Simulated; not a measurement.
# ZrHCl: one candidate of a structure search, part 3 of 3

Aim: relax a trial structure of ZrHCl and see where it ends.

DFT PBE, scalar-relativistic, plane waves, PAW. Earlier steps stand in the parts before.

**6. Full relaxation**

The end of the coarse run is made exact in the group found at a tolerance of 0.06 Å and reduced to its primitive cell.

Input file input.yaml:

```yaml
crystal:
  lattice:
    - [4.0011863352, 0.0, 0.0]
    - [-2.0005931676, 3.4651290116, 0.0]
    - [0.0, 0.0, 3.0263568215]
  atoms:
    - { symbol: Zr, position: [0.6666666667, 0.3333333333, 0.0] }
    - { symbol: H, position: [0.0, 0.0, 0.5] }
    - { symbol: Cl, position: [0.3333333333, 0.6666666667, 0.5] }
basis:
  ecutwfc: 420
kpoints:
  mp_grid: { grid: [12, 12, 16] }
hamiltonian:
  xc: pbe
scf:
  occupations: { method: gaussian, width: 0.1 }
output:
  forces: true
  stress: true
  eigenvalues: true
relax:
  adjacent_minimum: "off"
  f_tol: 0.01
  max_steps: 80
  cell: { stress_tol: 0.05 }
```

On the command line:

```bash
dft run input.yaml --threads 1 --pin off --max-ram 2560MiB --backend cpu --events-out ev --progress --plain --runs-dir out
```

What it wrote:

```text
Warning: RAYON_NUM_THREADS=1 ignored (pool sized by the plan → 1); use --threads N
Engine: dft, x86_64-unknown-linux-gnu
Pseudopotentials: kind: paw
Pseudopotential: Zr, paw, valence charge 12, recommended cutoff 420 eV (normal), Zr.paw
Pseudopotential: H, paw, valence charge 1, recommended cutoff 420 eV (normal), H.paw
Pseudopotential: Cl, paw, valence charge 7, recommended cutoff 420 eV (normal), Cl.paw
Functional definition: PBE
  parameter kappa = 0.804
  parameter beta = 0.06672455060314922
  exchange = pbe_x(kappa = kappa, mu = beta*pi^2/3)
  correlation = pbe_c(beta = beta)
Crystal: 3 atoms, lattice volume = 41.959 Å³
Basis set: ecut = 420 eV, 839 PW (Γ), exchange–correlation on 54×54×48 points (8 copies of the dense FFT grid, shifted against one another)
Bands: 14, of which v1, the nominal top of the filled ones, is band 10 counted from 1 (9 counted from 0)
Symmetry: 12 space group operations
Space group: P-6m2 (ITA 187), of the structure as read, at distance tolerance 3.5e-5 Å
k-points: 171 of 2304 (time reversal used)
Non-local potential: Zr, projectors of the file, l = 0: 3, l = 1: 2, l = 2: 2, l = 3: 2
Non-local potential: H, projectors of the file, l = 0: 2, l = 1: 1
Non-local potential: Cl, projectors of the file, l = 0: 2, l = 1: 2, l = 2: 2
PAW form: soft (Blöchl's): semilocal exchange-correlation on the pseudo side does not see the compensation charge
PAW one-centre angular grid: Zr, 590 points (default); XC on 64 Gauss nodes
PAW one-centre angular grid: H, 110 points (default); XC on 64 Gauss nodes
PAW one-centre angular grid: Cl, 110 points (default); XC on 64 Gauss nodes
Initial density: superposition of atomic densities (neutral atoms: chi_scale 0, normalization atom), corrected by the library's trained network
Initial wavefunctions: pseudopotential atomic-orbital guess
Functional: x = pbe(κ = 0.804, μ = 0.2195149727645171), c = pbe(β = 0.06672455060314922)
SCF iter   1: F=—  HF=-5279.170008 eV  |F-HF|=—  |Δ(HF+E_count)|=         —  Δρ=8.33e-3  dr2=3.04e-2  ethr=1.77e-3  ⟨swp⟩=5.6  Hψ=12302  notcnv=0
preconditioner: auto → none  [metal: Δε(μ)=0.022 eV  Ē_g=9.028 eV  σ=0.100 eV  W_gap=0.12  n_scr=8 (ndim 8)  ℏωp=19.9 eV  f_vac=0.000  D(μ)=1.41/eV (n_scr^D=8)  sad-step TF]
SCF iter   2: F=—  HF=-5279.164387 eV  |F-HF|=—  |Δ(HF+E_count)|=   5.62e-3  Δρ=5.13e-3  dr2=1.25e-2  ethr=1.52e-4  ⟨swp⟩=1.0  Hψ=3762  notcnv=0
SCF iter   3: F=—  HF=-5279.161900 eV  |F-HF|=—  |Δ(HF+E_count)|=   2.49e-3  Δρ=6.91e-4  dr2=2.80e-4  ethr=6.24e-5  ⟨swp⟩=2.2  Hψ=2983  notcnv=0
SCF iter   4: F=—  HF=-5279.161846 eV  |F-HF|=—  |Δ(HF+E_count)|=   5.36e-5  Δρ=1.71e-4  dr2=4.45e-6  ethr=1.40e-6  ⟨swp⟩=2.0  Hψ=3379  notcnv=0
SCF iter   5: F=—  HF=-5279.161842 eV  |F-HF|=—  |Δ(HF+E_count)|=   4.00e-6  Δρ=3.51e-5  dr2=3.73e-7  ethr=2.22e-8  ⟨swp⟩=2.1  Hψ=4033  notcnv=0  defer=1
SCF iter   6: F=-5279.161842 eV  HF=-5279.161842 eV  |F-HF|=5.79e-10  |Δ(HF+E_count)|=   4.61e-8  Δρ=7.05e-6  dr2=1.43e-8  ethr=5.00e-10  ⟨swp⟩=5.0  Hψ=10735  notcnv=0
SCF 1 converged in 6 iterations: F = -5279.161842 eV  dr2 = 1.43e-8
relax step   1: F+E_penalty+E_count = -5279.16184201 eV  Δ(F+E_penalty+E_count) = +0.000e0 eV  max|allowed force component| = 1.503e-16 eV/Å  Δτ_max = 0.0000 Å  P = -0.302 GPa  Ω = 41.959 Å³  (6 SCF iters, dr2 threshold 1.00e-7 eV, accepted)
Crystal: 3 atoms, lattice volume = 41.748 Å³
Basis set: ecut = 420 eV, 851 PW (Γ), exchange–correlation on 54×54×48 points (8 copies of the dense FFT grid, shifted against one another)
Initial density: handed on by an earlier stage of this run
Initial wavefunctions: those handed on with the density
iter 1 solved again at ethr=6.33e-6 eV; its pass at ethr=3.10e-3 eV (dr2=1.27e-3 eV) is discarded
SCF iter   1: F=—  HF=-5279.161842 eV  |F-HF|=—  |Δ(HF+E_count)|=         —  Δρ=1.43e-3  dr2=1.25e-3  ethr=6.33e-6  ⟨swp⟩=1.9  Hψ=14653  notcnv=0
preconditioner: auto → none  [metal: Δε(μ)=0.020 eV  Ē_g=8.959 eV  σ=0.100 eV  W_gap=0.11  n_scr=8 (ndim 8)  ℏωp=19.9 eV  f_vac=0.000  D(μ)=1.35/eV (n_scr^D=8)]
SCF iter   2: F=—  HF=-5279.161452 eV  |F-HF|=—  |Δ(HF+E_count)|=   3.91e-4  Δρ=4.62e-4  dr2=5.43e-5  ethr=6.23e-6  ⟨swp⟩=2.6  Hψ=3654  notcnv=0
SCF iter   3: F=—  HF=-5279.161440 eV  |F-HF|=—  |Δ(HF+E_count)|=   1.18e-5  Δρ=1.54e-4  dr2=3.53e-6  ethr=2.72e-7  ⟨swp⟩=2.4  Hψ=3414  notcnv=0
iter 4 did not close the SCF: its close was put off for the readings that it lacked (scf_convergence_deferred on its scf_iter line)
SCF iter   4: F=-5279.161441 eV  HF=-5279.161441 eV  |F-HF|=1.27e-8  |Δ(HF+E_count)|=   1.22e-6  Δρ=1.10e-5  dr2=2.30e-8  ethr=1.77e-8  ⟨swp⟩=2.7  Hψ=4056  notcnv=0
iter 5 did not close the SCF: its close was put off for the readings that it lacked (scf_convergence_deferred on its scf_iter line)
SCF iter   5: F=-5279.161441 eV  HF=-5279.161441 eV  |F-HF|=3.85e-10  |Δ(HF+E_count)|=   1.68e-8  Δρ=2.47e-6  dr2=1.29e-9  ethr=1.15e-10  ⟨swp⟩=2.9  Hψ=4170  notcnv=0
SCF iter   6: F=-5279.161441 eV  HF=-5279.161441 eV  |F-HF|=4.55e-12  |Δ(HF+E_count)|=  7.67e-10  Δρ=2.22e-7  dr2=1.10e-11  ethr=6.46e-12  ⟨swp⟩=1.0  Hψ=7109  notcnv=0
SCF 2 converged in 6 iterations: F = -5279.161441 eV  dr2 = 1.10e-11
relax step   2: F+E_penalty+E_count = -5279.16144127 eV  Δ(F+E_penalty+E_count) = +4.007e-4 eV  max|allowed force component| = 2.575e-16 eV/Å  Δτ_max = 0.0000 Å  P = -0.122 GPa  Ω = 41.748 Å³  energy of the carried Pulay correction = +6.071e-5 eV  (6 SCF iters, dr2 threshold 3.00e-7 eV, rejected (line search))
Crystal: 3 atoms, lattice volume = 41.757 Å³
iter 1 solved again at ethr=2.22e-6 eV; its pass at ethr=3.10e-3 eV (dr2=4.44e-4 eV) is discarded
SCF iter   1: F=—  HF=-5279.162703 eV  |F-HF|=—  |Δ(HF+E_count)|=         —  Δρ=8.54e-4  dr2=4.84e-4  ethr=2.22e-6  ⟨swp⟩=2.0  Hψ=14817  notcnv=0
preconditioner: auto → none  [metal: Δε(μ)=0.006 eV  Ē_g=8.971 eV  σ=0.100 eV  W_gap=0.03  n_scr=8 (ndim 8)  ℏωp=19.9 eV  f_vac=0.000  D(μ)=1.39/eV (n_scr^D=8)]
SCF iter   2: F=—  HF=-5279.162550 eV  |F-HF|=—  |Δ(HF+E_count)|=   1.53e-4  Δρ=2.65e-4  dr2=1.73e-5  ethr=2.22e-6  ⟨swp⟩=3.0  Hψ=3996  notcnv=0
SCF iter   3: F=—  HF=-5279.162542 eV  |F-HF|=—  |Δ(HF+E_count)|=   8.08e-6  Δρ=8.91e-5  dr2=1.02e-6  ethr=8.64e-8  ⟨swp⟩=2.1  Hψ=2992  notcnv=0
SCF iter   4: F=—  HF=-5279.162541 eV  |F-HF|=—  |Δ(HF+E_count)|=   3.08e-7  Δρ=6.50e-6  dr2=6.98e-9  ethr=5.08e-9  ⟨swp⟩=2.9  Hψ=4048  notcnv=0
SCF iter   5: F=—  HF=-5279.162541 eV  |F-HF|=—  |Δ(HF+E_count)|=   7.26e-9  Δρ=9.33e-7  dr2=2.92e-10  ethr=3.49e-11  ⟨swp⟩=2.8  Hψ=4074  notcnv=0
SCF iter   6: F=-5279.162541 eV  HF=-5279.162541 eV  |F-HF|=9.09e-13  |Δ(HF+E_count)|=  1.36e-11  Δρ=1.53e-7  dr2=4.68e-12  ethr=1.00e-12  ⟨swp⟩=6.0  Hψ=10644  notcnv=0
SCF 3 converged in 6 iterations: F = -5279.162541 eV  dr2 = 4.68e-12
relax step   3: F+E_penalty+E_count = -5279.16254143 eV  Δ(F+E_penalty+E_count) = -6.994e-4 eV  max|allowed force component| = 6.168e-17 eV/Å  Δτ_max = 0.0000 Å  P = +0.014 GPa  Ω = 41.757 Å³  energy of the carried Pulay correction = +6.169e-5 eV  (6 SCF iters, accepted)
Initial wavefunctions: pseudopotential atomic-orbital guess (no wavefunctions were taken with the density)
iter 1 solved again at ethr=1.79e-7 eV; its pass at ethr=3.10e-3 eV (dr2=3.59e-5 eV) is discarded
SCF iter   1: F=—  HF=-5279.162491 eV  |F-HF|=—  |Δ(HF+E_count)|=         —  Δρ=2.61e-5  dr2=9.99e-9  ethr=1.79e-7  ⟨swp⟩=3.2  Hψ=19196  notcnv=0
eigensolver tolerance schedule: the retry pair's looser diagonalisation over-reported the residual by 3592.00 of it (diagonalisation noise at 0.26 of the residual, at the tolerance the schedule requests for it); recorded, not acted on — ethr = c·dr2/N_el stays at c = 1.0e-1
preconditioner: auto → none  [metal: Δε(μ)=0.004 eV  Ē_g=8.966 eV  σ=0.100 eV  W_gap=0.02  n_scr=8 (ndim 8)  ℏωp=19.9 eV  f_vac=0.000  D(μ)=1.38/eV (n_scr^D=8)]
SCF iter   2: F=—  HF=-5279.162482 eV  |F-HF|=—  |Δ(HF+E_count)|=   8.96e-6  Δρ=1.31e-5  dr2=2.40e-9  ethr=4.99e-11  ⟨swp⟩=2.1  Hψ=4065  notcnv=0
SCF iter   3: F=—  HF=-5279.162483 eV  |F-HF|=—  |Δ(HF+E_count)|=   3.20e-7  Δρ=1.57e-6  dr2=2.59e-10  ethr=1.20e-11  ⟨swp⟩=2.3  Hψ=3528  notcnv=0
iter 4 did not close the SCF: its close was put off for the readings that it lacked (scf_convergence_deferred on its scf_iter line)
SCF iter   4: F=-5279.162483 eV  HF=-5279.162483 eV  |F-HF|=6.37e-12  |Δ(HF+E_count)|=   3.53e-9  Δρ=2.28e-7  dr2=1.59e-11  ethr=1.30e-12  ⟨swp⟩=2.9  Hψ=4129  notcnv=0
iter 5 did not close the SCF: its close was put off for the readings that it lacked (scf_convergence_deferred on its scf_iter line)
SCF iter   5: F=-5279.162483 eV  HF=-5279.162483 eV  |F-HF|=1.82e-12  |Δ(HF+E_count)|=  3.64e-12  Δρ=3.81e-8  dr2=1.42e-13  ethr=1.00e-12  ⟨swp⟩=1.0  Hψ=2394  notcnv=0
iter 6 did not close the SCF: its close was put off for the readings that it lacked (scf_convergence_deferred on its scf_iter line)
SCF iter   6: F=-5279.162483 eV  HF=-5279.162483 eV  |F-HF|=9.09e-13  |Δ(HF+E_count)|=  1.82e-12  Δρ=9.85e-9  dr2=1.82e-14  ethr=1.00e-12  ⟨swp⟩=1.0  Hψ=2394  notcnv=0
iter 7 did not close the SCF: its close was put off for the readings that it lacked (scf_convergence_deferred on its scf_iter line)
SCF iter   7: F=-5279.162483 eV  HF=-5279.162483 eV  |F-HF|=2.73e-12  |Δ(HF+E_count)|=  3.64e-12  Δρ=1.95e-9  dr2=1.40e-15  ethr=1.00e-12  ⟨swp⟩=1.0  Hψ=2394  notcnv=0
SCF iter   8: F=-5279.162483 eV  HF=-5279.162483 eV  |F-HF|=1.82e-12  |Δ(HF+E_count)|=  3.64e-12  Δρ=5.77e-10  dr2=4.50e-17  ethr=1.00e-12  ⟨swp⟩=2.0  Hψ=7055  notcnv=0
SCF 4 converged in 8 iterations: F = -5279.162483 eV  dr2 = 4.50e-17
relax step   4: F+E_penalty+E_count = -5279.16248256 eV  Δ(F+E_penalty+E_count) = +5.887e-5 eV  max|allowed force component| = 6.168e-17 eV/Å  Δτ_max = 0.0000 Å  P = +0.013 GPa  Ω = 41.757 Å³  stress off target by 1.46e-2 GPa  SCF on the basis re-selected at this cell (its energy is not comparable with the rows above)  (8 SCF iters)
basis re-selected at this cell: Δ(F+E_penalty+E_count) = +5.887e-5 eV, ΔP = -0.001 GPa vs the last step (what re-selecting the basis moved, of the pressure what is left beyond the Pulay correction that the steps carried, after the strain that the cell walked since its last selection, with what the two solves' SCF thresholds leave and, on support functions, any second-order correction that the steps lacked; it is no measure of the basis error at this ecutwfc). This SCF's stress stands 1.46e-2 GPa from its target on what of the cell is left free (relax.cell.stress_tol is 5.00e-2 GPa) and its largest allowed force component is 6.17e-17 eV/Å (relax.f_tol is 1.00e-2 eV/Å): within both
SCF converged after 8 iterations
Free energy (F): -5279.162483 eV
Harris-Foulkes:  -5279.162483 eV  (|F-HF|=1.82e-12)
Internal energy: -5279.155579 eV  (E = F + TS)
E sigma→0 (E₀):  -5279.159031 eV
Entropy (-TS):   -0.006903 eV (-2.301 meV/atom)
Fermi energy:    12.671207 eV
--- Per-component energies (eV) ---
  E_band       = -101.416682
  E_kinetic    = 509.168917
  E_local      = -837.168896  (includes V_loc(G=0)·N_el)
  E_nonlocal   = 110.538997
  E_hartree    = 259.541233
  E_xc         = -278.229364
  E_vxc        = -325.451823  (∫ρ·V_xc dr)
  E_paw        = -3613.647390  (= ΣΔE_a)
  E_vpaw       = -77.585450  (= ΣTr[D̂ρ^β])
  E_aug_tail   = -0.000892  (compensation charges beyond the density's cutoff)
  E_ewald      = -1429.358184
  E_smearing   = -0.006903  (= −TS)
  E_closure    = 0.000000  (closes the sum)
  Σ components = -5279.162483   (vs F -5279.162483, Δ=0.00e0)
--- Forces (eV/Å), atoms counted from 1 ---
  atom   1  Zr    -0.00000000    -0.00000000    -0.00000000
  atom   2  H     -0.00000000     0.00000000     0.00000000
  atom   3  Cl     0.00000000     0.00000000     0.00000000
  max |Σ_I F_I| component: 3.70e-17 eV/Å
--- Stress (GPa, compression-positive) ---
        0.012409       0.000000       0.000000
       -0.000000       0.012409       0.000000
        0.000000       0.000000       0.014594
  P = ⅓ Tr σ = 0.0131 GPa (0.131 kbar)
--- Band table (eV; the first three rows and the last of 171) ---
  k-point 0: bands = ["-37.3723", "-15.4389", "-15.4389", "-14.8723", "-6.2401", "5.6592", "5.6592", "8.1806", "8.2898", "10.2604", "14.1287", "14.1287", "14.9638", "14.9638"]
  k-point 1: bands = ["-37.3689", "-15.4351", "-15.4351", "-14.9085", "-6.2027", "5.6830", "5.6830", "7.8442", "8.3929", "10.4996", "13.7529", "13.7529", "15.1995", "15.1995"]
  k-point 2: bands = ["-37.3594", "-15.4240", "-15.4240", "-15.0101", "-6.0947", "5.7509", "5.7509", "7.1494", "8.5925", "11.0626", "13.1420", "13.1420", "15.3393", "15.3393"]
  k-point 170: bands = ["-37.2770", "-15.6926", "-15.4097", "-15.3922", "-5.2373", "4.2020", "4.3654", "6.3043", "12.2303", "12.5331", "12.7762", "13.9193", "15.3971", "15.5692"]
--- Relaxed structure (3 steps of the walk, 2 accepted, 1 SCFs on fresh bases) ---
  F+E_penalty+E_count = -5279.16248256 eV   max|allowed force component| = 6.168e-17 eV/Å   (the final SCF, on the basis selected at the relaxed cell)
  cell:  # Å, volume = 41.7567 Å³
    - [3.9878263488203203, -1.4832564514091086e-18, 1.4784111557708253e-34]
    - [-1.9939131744101601, 3.453558923959341, 5.411360402504348e-35]
    - [1.1182182761298988e-34, 1.1182182761298988e-34, 3.031954050983334]
  atoms:
    - { symbol: Zr, position: [0.6666666666666664, 0.3333333333333333, -1.0691058840368783e-50] }
    - { symbol: H, position: [7.818455844422704e-35, 4.940473277109011e-35, 0.4999999999999999] }
    - { symbol: Cl, position: [0.3333333333333333, 0.6666666666666666, 0.4999999999999999] }
```

Run time: 30 s. Hardware: 1 thread of Intel Xeon Platinum 8488C (Sapphire Rapids), shared host; peak memory 0.5 GiB.

Relaxation path:

| step | E - E(step 1) (eV/cell) | largest force component (eV/Å) | pressure (GPa) | volume (Å³) |
| --- | --- | --- | --- | --- |
| 1 | 0.0000 | 0.0000 | -0.30 | 41.96 |
| 2 | 0.0004 | 0.0000 | -0.12 | 41.75 |
| 3 | -0.0007 | 0.0000 | 0.01 | 41.76 |
| 4 | -0.0006 | 0.0000 | 0.01 | 41.76 |

Step 1 is the start. Step 4 repeats the geometry before it on a plane-wave basis chosen anew for that cell, so its energy need not be comparable with the rows above. Step 2 was tried and not accepted.

|  | before | after | change |
| --- | --- | --- | --- |
| a (Å) | 4.001 | 3.988 | -0.3 % |
| b (Å) | 4.001 | 3.988 | -0.3 % |
| c (Å) | 3.026 | 3.032 | +0.2 % |
| volume (Å³/atom) | 13.99 | 13.92 | -0.5 % |
| shortest distance (Å) | 2.310 | 2.302 | -0.3 % |
| space group (0.01 Å) | P-6m2 | P-6m2 | same |

The run keeps the 12 symmetry operations of the start, so it could not have lowered the symmetry.

**7. Summary of results**

This closing draws on all 3 parts. Changes of volume or cell count from the first structure of part 1.

| quantity | value |
| --- | --- |
| symmetry at the end (tolerance 0.05 Å) | space group P-6m2 (No. 187) |
| conventional cell | a = 3.988 Å, b = 3.988 Å, c = 3.032 Å, α = 90.00°, β = 90.00°, γ = 120.00° |
| volume | 13.92 Å³/atom |
| energy over the elements (uncorrected; H, N, O, F and Cl as molecules) | 0.00 eV/atom |
| gap on the mesh | none (metal) |

What this shows: The space group P-6m2 (No. 187) is kept, and the volume per atom shrinks by 25.8 % from the first guess. The formation energy of this structure is too near zero to say whether it is bound against the elements. No finished test with a distortion of lower symmetry is shown, so the end may be a saddle point. Other magnetic orders were not searched.
